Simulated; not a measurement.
**Si: a line through a two-coordinate scan**

One line of a two-coordinate grid on Si (Fd-3m, No. 227; 2 atoms in the cell): amplitude of mode 5 (513 cm⁻¹) is varied, at amplitude of mode 4 (513 cm⁻¹) = −0.048 Å.

Method: DFT LDA, scalar-relativistic, plane waves, PAW.

1 further run of the same task is left out (set aside as unsound or not needed).

**1. The system as given**

The structure is cubic, space group Fd-3m (No. 227). The conventional cell has a = 5.402 Å, b = 5.402 Å, c = 5.402 Å, α = 90.00°, β = 90.00°, γ = 90.00°. Around Si (site symmetry -43m) lie 4 Si at 2.34 Å.

Structure file:

```
Si
1.0
     0.00000    2.70097    2.70097
     2.70097    0.00000    2.70097
     2.70097    2.70097    0.00000
Si
2
Direct
  0.50000 0.50000 0.50000
  0.75000 0.75000 0.75000
```

It is the result of an earlier relaxation at this level (volume 19.70 Å³/atom; gap on the mesh: 0.44 eV).

**2. The scan**

The energy is mapped over two normal modes frozen in (zone-centre modes of the cell shown).

First coordinate, amplitude of mode 4 (513 cm⁻¹), largest displacement: 11 values from −0.060 Å. Second coordinate, amplitude of mode 5 (513 cm⁻¹), largest displacement: 11 values from −0.060 Å.

Nothing else is relaxed (the cell and all other modes fixed). Energies count from the relaxed high-symmetry cell. Points are written as (first, second).

The modes come from a phonon run on the reference cell, made beforehand.

The patterns, per unit of each coordinate (Å):

| atom | x1 | y1 | z1 | x2 | y2 | z2 |
| --- | --- | --- | --- | --- | --- | --- |
| Si1 | 1.000 | 0.000 | 0.000 | 0.000 | 1.000 | 0.000 |
| Si2 | -1.000 | 0.000 | 0.000 | 0.000 | -1.000 | 0.000 |

**3. Grid point (−0.048 Å, −0.048 Å)**

Contents of input.yaml:

```yaml
crystal:
  lattice:
    - [0.0, 2.7009735863, 2.7009735863]
    - [2.7009735863, 0.0, 2.7009735863]
    - [2.7009735863, 2.7009735863, 0.0]
  atoms:
    - { symbol: Si, position: [0.5, 0.5, 0.4822286304] }
    - { symbol: Si, position: [0.75, 0.75, 0.7677713696] }
basis:
  ecutwfc: 420
kpoints:
  mp_grid: { grid: [12, 12, 12] }
hamiltonian:
  xc: lda
scf:
  occupations: { method: gaussian, width: 0.05 }
output:
  forces: true
  stress: true
  eigenvalues: true
```

Command:

```console
$ dft run input.yaml --threads 1 --pin off --max-ram 2048MiB --backend cpu --events-out ev --progress --plain --runs-dir out
```

The log of the run:

```text
Warning: RAYON_NUM_THREADS=1 ignored (pool sized by the plan → 1); use --threads N
Engine: dft, aarch64-unknown-linux-gnu
Pseudopotentials: kind: paw
Pseudopotential: Si, paw, valence charge 4, recommended cutoff 420 eV (normal), Si.paw
Functional definition: SPW92
  exchange = slater_x
  correlation = pw_c
Crystal: 2 atoms, lattice volume = 39.409 Å³
Basis set: ecut = 420 eV, 749 PW (Γ)
Bands: 8, of which v1, the nominal top of the filled ones, is band 4 counted from 1 (3 counted from 0)
Symmetry: 4 space group operations
Space group: C2/m (ITA 12), of the structure as read, at distance tolerance 3.4e-5 Å
k-points: 476 of 1728
Non-local potential: Si, projectors of the file, l = 0: 2, l = 1: 2, l = 2: 2
PAW form: soft (Blöchl's): semilocal exchange-correlation on the pseudo side does not see the compensation charge
PAW frozen core: Si, regenerated for the run's functional, and the local potential with it (the file was generated under x = pbe(κ = 0.804, μ = 0.2195149727645171), c = pbe(β = 0.06672455060314922))
PAW one-centre angular grid: Si, 110 points (default); XC on 64 Gauss nodes
Initial density: superposition of atomic densities (neutral atoms: chi_scale 0, normalization atom), corrected by the library's trained network
Initial wavefunctions: pseudopotential atomic-orbital guess
Functional: x = slater, c = lda
SCF iter   1: F=—  HF=-1217.172907 eV  |F-HF|=—  |Δ(HF+E_count)|=         —  Δρ=4.21e-3  dr2=4.16e-3  ethr=1.77e-3  ⟨swp⟩=6.1  Hψ=34443  notcnv=0
preconditioner: auto → none  [metal: Δε(μ)=0.009 eV  Ē_g=9.472 eV  σ=0.050 eV  W_gap=0.10  n_scr=8 (ndim 8)  ℏωp=16.7 eV  f_vac=0.000  D(μ)=0.26/eV (n_scr^D=0)  sad-step TF]
SCF iter   2: F=—  HF=-1217.172447 eV  |F-HF|=—  |Δ(HF+E_count)|=   4.60e-4  Δρ=2.44e-3  dr2=1.45e-3  ethr=5.20e-5  ⟨swp⟩=1.4  Hψ=7885  notcnv=0
SCF iter   3: F=—  HF=-1217.172139 eV  |F-HF|=—  |Δ(HF+E_count)|=   3.07e-4  Δρ=1.52e-4  dr2=8.56e-6  ethr=1.81e-5  ⟨swp⟩=2.0  Hψ=5566  notcnv=0
SCF iter   4: F=—  HF=-1217.172137 eV  |F-HF|=—  |Δ(HF+E_count)|=   1.97e-6  Δρ=2.51e-5  dr2=2.51e-7  ethr=1.07e-7  ⟨swp⟩=2.8  Hψ=5938  notcnv=0
iter 5 did not close the SCF: its close was put off for the readings that it lacked (scf_convergence_deferred on its scf_iter line)
SCF iter   5: F=-1217.172137 eV  HF=-1217.172137 eV  |F-HF|=1.89e-10  |Δ(HF+E_count)|=   6.61e-8  Δρ=4.76e-6  dr2=7.15e-9  ethr=3.14e-9  ⟨swp⟩=2.7  Hψ=5971  notcnv=0
SCF iter   6: F=-1217.172137 eV  HF=-1217.172137 eV  |F-HF|=1.53e-10  |Δ(HF+E_count)|=   1.27e-9  Δρ=9.53e-7  dr2=4.54e-10  ethr=8.94e-11  ⟨swp⟩=2.1  Hψ=13528  notcnv=0
SCF 1 converged in 6 iterations: F = -1217.172137 eV  dr2 = 4.54e-10
SCF converged after 6 iterations
Free energy (F): -1217.172137 eV
Harris-Foulkes:  -1217.172137 eV  (|F-HF|=1.53e-10)
Internal energy: -1217.171817 eV  (E = F + TS)
E sigma→0 (E₀):  -1217.171977 eV
Entropy (-TS):   -0.000320 eV (-0.160 meV/atom)
Fermi energy:    6.599681 eV
--- Per-component energies (eV) ---
  E_band       = 8.697188
  E_kinetic    = 81.523501
  E_local      = -56.155010  (includes V_loc(G=0)·N_el)
  E_nonlocal   = 54.375281
  E_hartree    = 14.682247
  E_xc         = -109.874289
  E_vxc        = -94.584282  (∫ρ·V_xc dr)
  E_paw        = -972.370113  (= ΣΔE_a)
  E_vpaw       = -5.826879  (= ΣTr[D̂ρ^β])
  E_aug_tail   = 0.000011  (compensation charges beyond the density's cutoff)
  E_ewald      = -229.522106
  E_core_change = 0.168661  (= ΣΔE_core)
  E_smearing   = -0.000320  (= −TS)
  E_closure    = 0.000000  (closes the sum)
  Σ components = -1217.172137   (vs F -1217.172137, Δ=0.00e0)
--- Forces (eV/Å), atoms counted from 1 ---
  atom   1  Si     1.27227258     1.27227258    -0.35175041
  atom   2  Si    -1.27227258    -1.27227258     0.35175041
  max |Σ_I F_I| component: 0.00e0 eV/Å
--- Stress (GPa, compression-positive) ---
        0.398366       0.816768      -4.052591
        0.816768       0.398366      -4.052591
       -4.052591      -4.052591       1.099176
  P = ⅓ Tr σ = 0.6320 GPa (6.320 kbar)
--- Band table (eV; the first three rows and the last of 476) ---
  k-point 0: bands = ["-5.8785", "5.5783", "6.2365", "6.8785", "8.3610", "8.6745", "9.1273", "9.5516"]
  k-point 1: bands = ["-5.7839", "4.8574", "6.0624", "6.6238", "8.6576", "8.9510", "9.0765", "10.1639"]
  k-point 2: bands = ["-5.5021", "3.4341", "5.7072", "6.1944", "8.6893", "9.2654", "9.5494", "11.5041"]
  k-point 475: bands = ["-3.7052", "-0.4267", "4.6384", "5.1525", "7.5717", "9.0269", "9.6280", "13.5757"]
```

Wall time 7.5 s (1 thread of Arm Neoverse V2, shared host); peak memory 0.48 GiB.

On the map this point reads 124 meV.

**4. Grid point (−0.048 Å, −0.036 Å)**

input.yaml, as its differences from that of step 3:

```diff
@@ -6,4 +6,4 @@
   atoms:
-    - { symbol: Si, position: [0.5, 0.5, 0.4822286304] }
-    - { symbol: Si, position: [0.75, 0.75, 0.7677713696] }
+    - { symbol: Si, position: [0.5022214212, 0.4977785788, 0.4844500516] }
+    - { symbol: Si, position: [0.7477785788, 0.7522214212, 0.7655499484] }
 basis:
```

Command:

```console
$ dft run input.yaml --threads 1 --pin off --max-ram 2048MiB --backend cpu --events-out ev --progress --plain --runs-dir out
```

The log of the run:

```text
Warning: RAYON_NUM_THREADS=1 ignored (pool sized by the plan → 1); use --threads N
[... 6 set-up lines as earlier in the session ...]
Crystal: 2 atoms, lattice volume = 39.409 Å³
Basis set: ecut = 420 eV, 749 PW (Γ)
Bands: 8, of which v1, the nominal top of the filled ones, is band 4 counted from 1 (3 counted from 0)
Symmetry: 2 space group operations
Space group: P-1 (ITA 2), of the structure as read, at distance tolerance 3.4e-5 Å
k-points: 868 of 1728
[... 7 set-up lines as earlier in the session ...]
SCF iter   1: F=—  HF=-1217.199946 eV  |F-HF|=—  |Δ(HF+E_count)|=         —  Δρ=4.20e-3  dr2=4.17e-3  ethr=1.77e-3  ⟨swp⟩=6.1  Hψ=62930  notcnv=0
preconditioner: auto → none  [metal: Δε(μ)=0.026 eV  Ē_g=9.473 eV  σ=0.050 eV  W_gap=0.28  n_scr=8 (ndim 8)  ℏωp=16.7 eV  f_vac=0.000  D(μ)=0.16/eV (n_scr^D=0)  sad-step TF]
SCF iter   2: F=—  HF=-1217.199452 eV  |F-HF|=—  |Δ(HF+E_count)|=   4.93e-4  Δρ=2.43e-3  dr2=1.45e-3  ethr=5.22e-5  ⟨swp⟩=1.3  Hψ=14315  notcnv=0
SCF iter   3: F=—  HF=-1217.199128 eV  |F-HF|=—  |Δ(HF+E_count)|=   3.24e-4  Δρ=1.48e-4  dr2=7.64e-6  ethr=1.81e-5  ⟨swp⟩=2.0  Hψ=10389  notcnv=0
SCF iter   4: F=—  HF=-1217.199126 eV  |F-HF|=—  |Δ(HF+E_count)|=   1.75e-6  Δρ=2.33e-5  dr2=2.46e-7  ethr=9.55e-8  ⟨swp⟩=2.8  Hψ=10819  notcnv=0
iter 5 did not close the SCF: its close was put off for the readings that it lacked (scf_convergence_deferred on its scf_iter line)
SCF iter   5: F=-1217.199126 eV  HF=-1217.199126 eV  |F-HF|=5.52e-10  |Δ(HF+E_count)|=   7.23e-8  Δρ=4.41e-6  dr2=5.81e-9  ethr=3.07e-9  ⟨swp⟩=2.8  Hψ=10902  notcnv=0
SCF iter   6: F=-1217.199126 eV  HF=-1217.199126 eV  |F-HF|=1.67e-10  |Δ(HF+E_count)|=   1.41e-9  Δρ=8.40e-7  dr2=3.82e-10  ethr=7.27e-11  ⟨swp⟩=2.1  Hψ=23850  notcnv=0
SCF 1 converged in 6 iterations: F = -1217.199126 eV  dr2 = 3.82e-10
SCF converged after 6 iterations
Free energy (F): -1217.199126 eV
Harris-Foulkes:  -1217.199126 eV  (|F-HF|=1.67e-10)
Internal energy: -1217.198896 eV  (E = F + TS)
E sigma→0 (E₀):  -1217.199011 eV
Entropy (-TS):   -0.000230 eV (-0.115 meV/atom)
Fermi energy:    6.583052 eV
--- Per-component energies (eV) ---
  E_band       = 8.726018
  E_kinetic    = 81.521319
  E_local      = -56.116215  (includes V_loc(G=0)·N_el)
  E_nonlocal   = 54.352314
  E_hartree    = 14.691206
  E_xc         = -109.873037
  E_vxc        = -94.584867  (∫ρ·V_xc dr)
  E_paw        = -972.371417  (= ΣΔE_a)
  E_vpaw       = -5.829008  (= ΣTr[D̂ρ^β])
  E_aug_tail   = 0.000011  (compensation charges beyond the density's cutoff)
  E_ewald      = -229.571739
  E_core_change = 0.168661  (= ΣΔE_core)
  E_smearing   = -0.000230  (= −TS)
  E_closure    = 0.000000  (closes the sum)
  Σ components = -1217.199126   (vs F -1217.199126, Δ=0.00e0)
--- Forces (eV/Å), atoms counted from 1 ---
  atom   1  Si     1.28053088     0.97298087    -0.25971159
  atom   2  Si    -1.28053088    -0.97298087     0.25971159
  max |Σ_I F_I| component: 0.00e0 eV/Å
--- Stress (GPa, compression-positive) ---
        0.186517       0.609102      -2.978231
        0.609102       0.479021      -3.997825
       -2.978231      -3.997825       0.863230
  P = ⅓ Tr σ = 0.5096 GPa (5.096 kbar)
--- Band table (eV; the first three rows and the last of 868) ---
  k-point 0: bands = ["-5.8727", "5.6496", "6.2348", "6.8048", "8.4071", "8.6918", "9.0854", "9.5596"]
  k-point 1: bands = ["-5.7784", "4.9176", "6.0601", "6.5667", "8.6897", "8.9483", "9.0582", "10.1762"]
  k-point 2: bands = ["-5.4974", "3.4814", "5.7094", "6.1532", "8.6717", "9.2713", "9.5461", "11.5261"]
  k-point 867: bands = ["-3.6768", "-0.4723", "4.6787", "5.1429", "7.5878", "9.0812", "9.6186", "13.5988"]
```

Run time: 14 s. Hardware: 1 thread of Arm Neoverse V2, shared host; peak memory 0.61 GiB.

On the map this point reads 97 meV.

[end of part 1 of 2]
